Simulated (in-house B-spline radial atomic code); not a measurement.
# Am¹³⁺: ionisation energy by several methods

An exercise on one series of results from a longer session: the logs are not shown, and one member is left open.

The numbers are computed with in-house B-spline radial atomic code version 1 (Dirac-Coulomb, several functionals; spherical all-electron atom at the radial basis limit), except any that are marked as measured or tabulated.

**What is computed**

```
element       : americium (Z = 95)
charge        : +13
electrons     : 82
configuration : [Xe] 4f14 5d10 6s2 6p2
nucleus       : Fermi, rms radius 5.905 fm
```

The outer shells:

[Xe] 4f14 5d10 6s2 6p2
```
[Xe] core
4f [↑↓][↑↓][↑↓][↑↓][↑↓][↑↓][↑↓]
5d [↑↓][↑↓][↑↓][↑↓][↑↓]
6s [↑↓]
6p [↑ ][↑ ][  ]
```

The boxes only draw the filling; these runs are spin-restricted and spherical.

The first run:

The run's settings:

```ini
Z = 95
electrons = 82.0
configuration = [Xe] 4f14 5d10 6s2 6p2
hamiltonian = dirac
method = lda_x_rel,vwn
spin_polarised = False
nucleus = fermi
rms_radius = 5.9048
mass_number = 243
atomic_mass = 243.061379889
speed_of_light = 137.035999084
```

Steps of the session up to this table: relativistic LDA; exchange-only LDA; PBEsol, a GGA; OLYP, a GGA.

One of the session's tables, all rows but one given; the rest of the session is left out.

| method | ΔSCF (eV) |
| --- | --- |
| relativistic LDA | 214.33 |
| exchange-only LDA | 212.81 |
| PBEsol | 214.03 |
| OLYP | ? |

**Question.** Estimate the row for OLYP.

**Answer.** ΔSCF (eV): 213.90. In the column «ΔSCF (eV)» it lies between exchange-only LDA (212.81) and PBEsol (214.03).

Cost: 4 timed runs behind this took 1.4 to 1.7 s of wall time each, on one thread (processor not recorded).
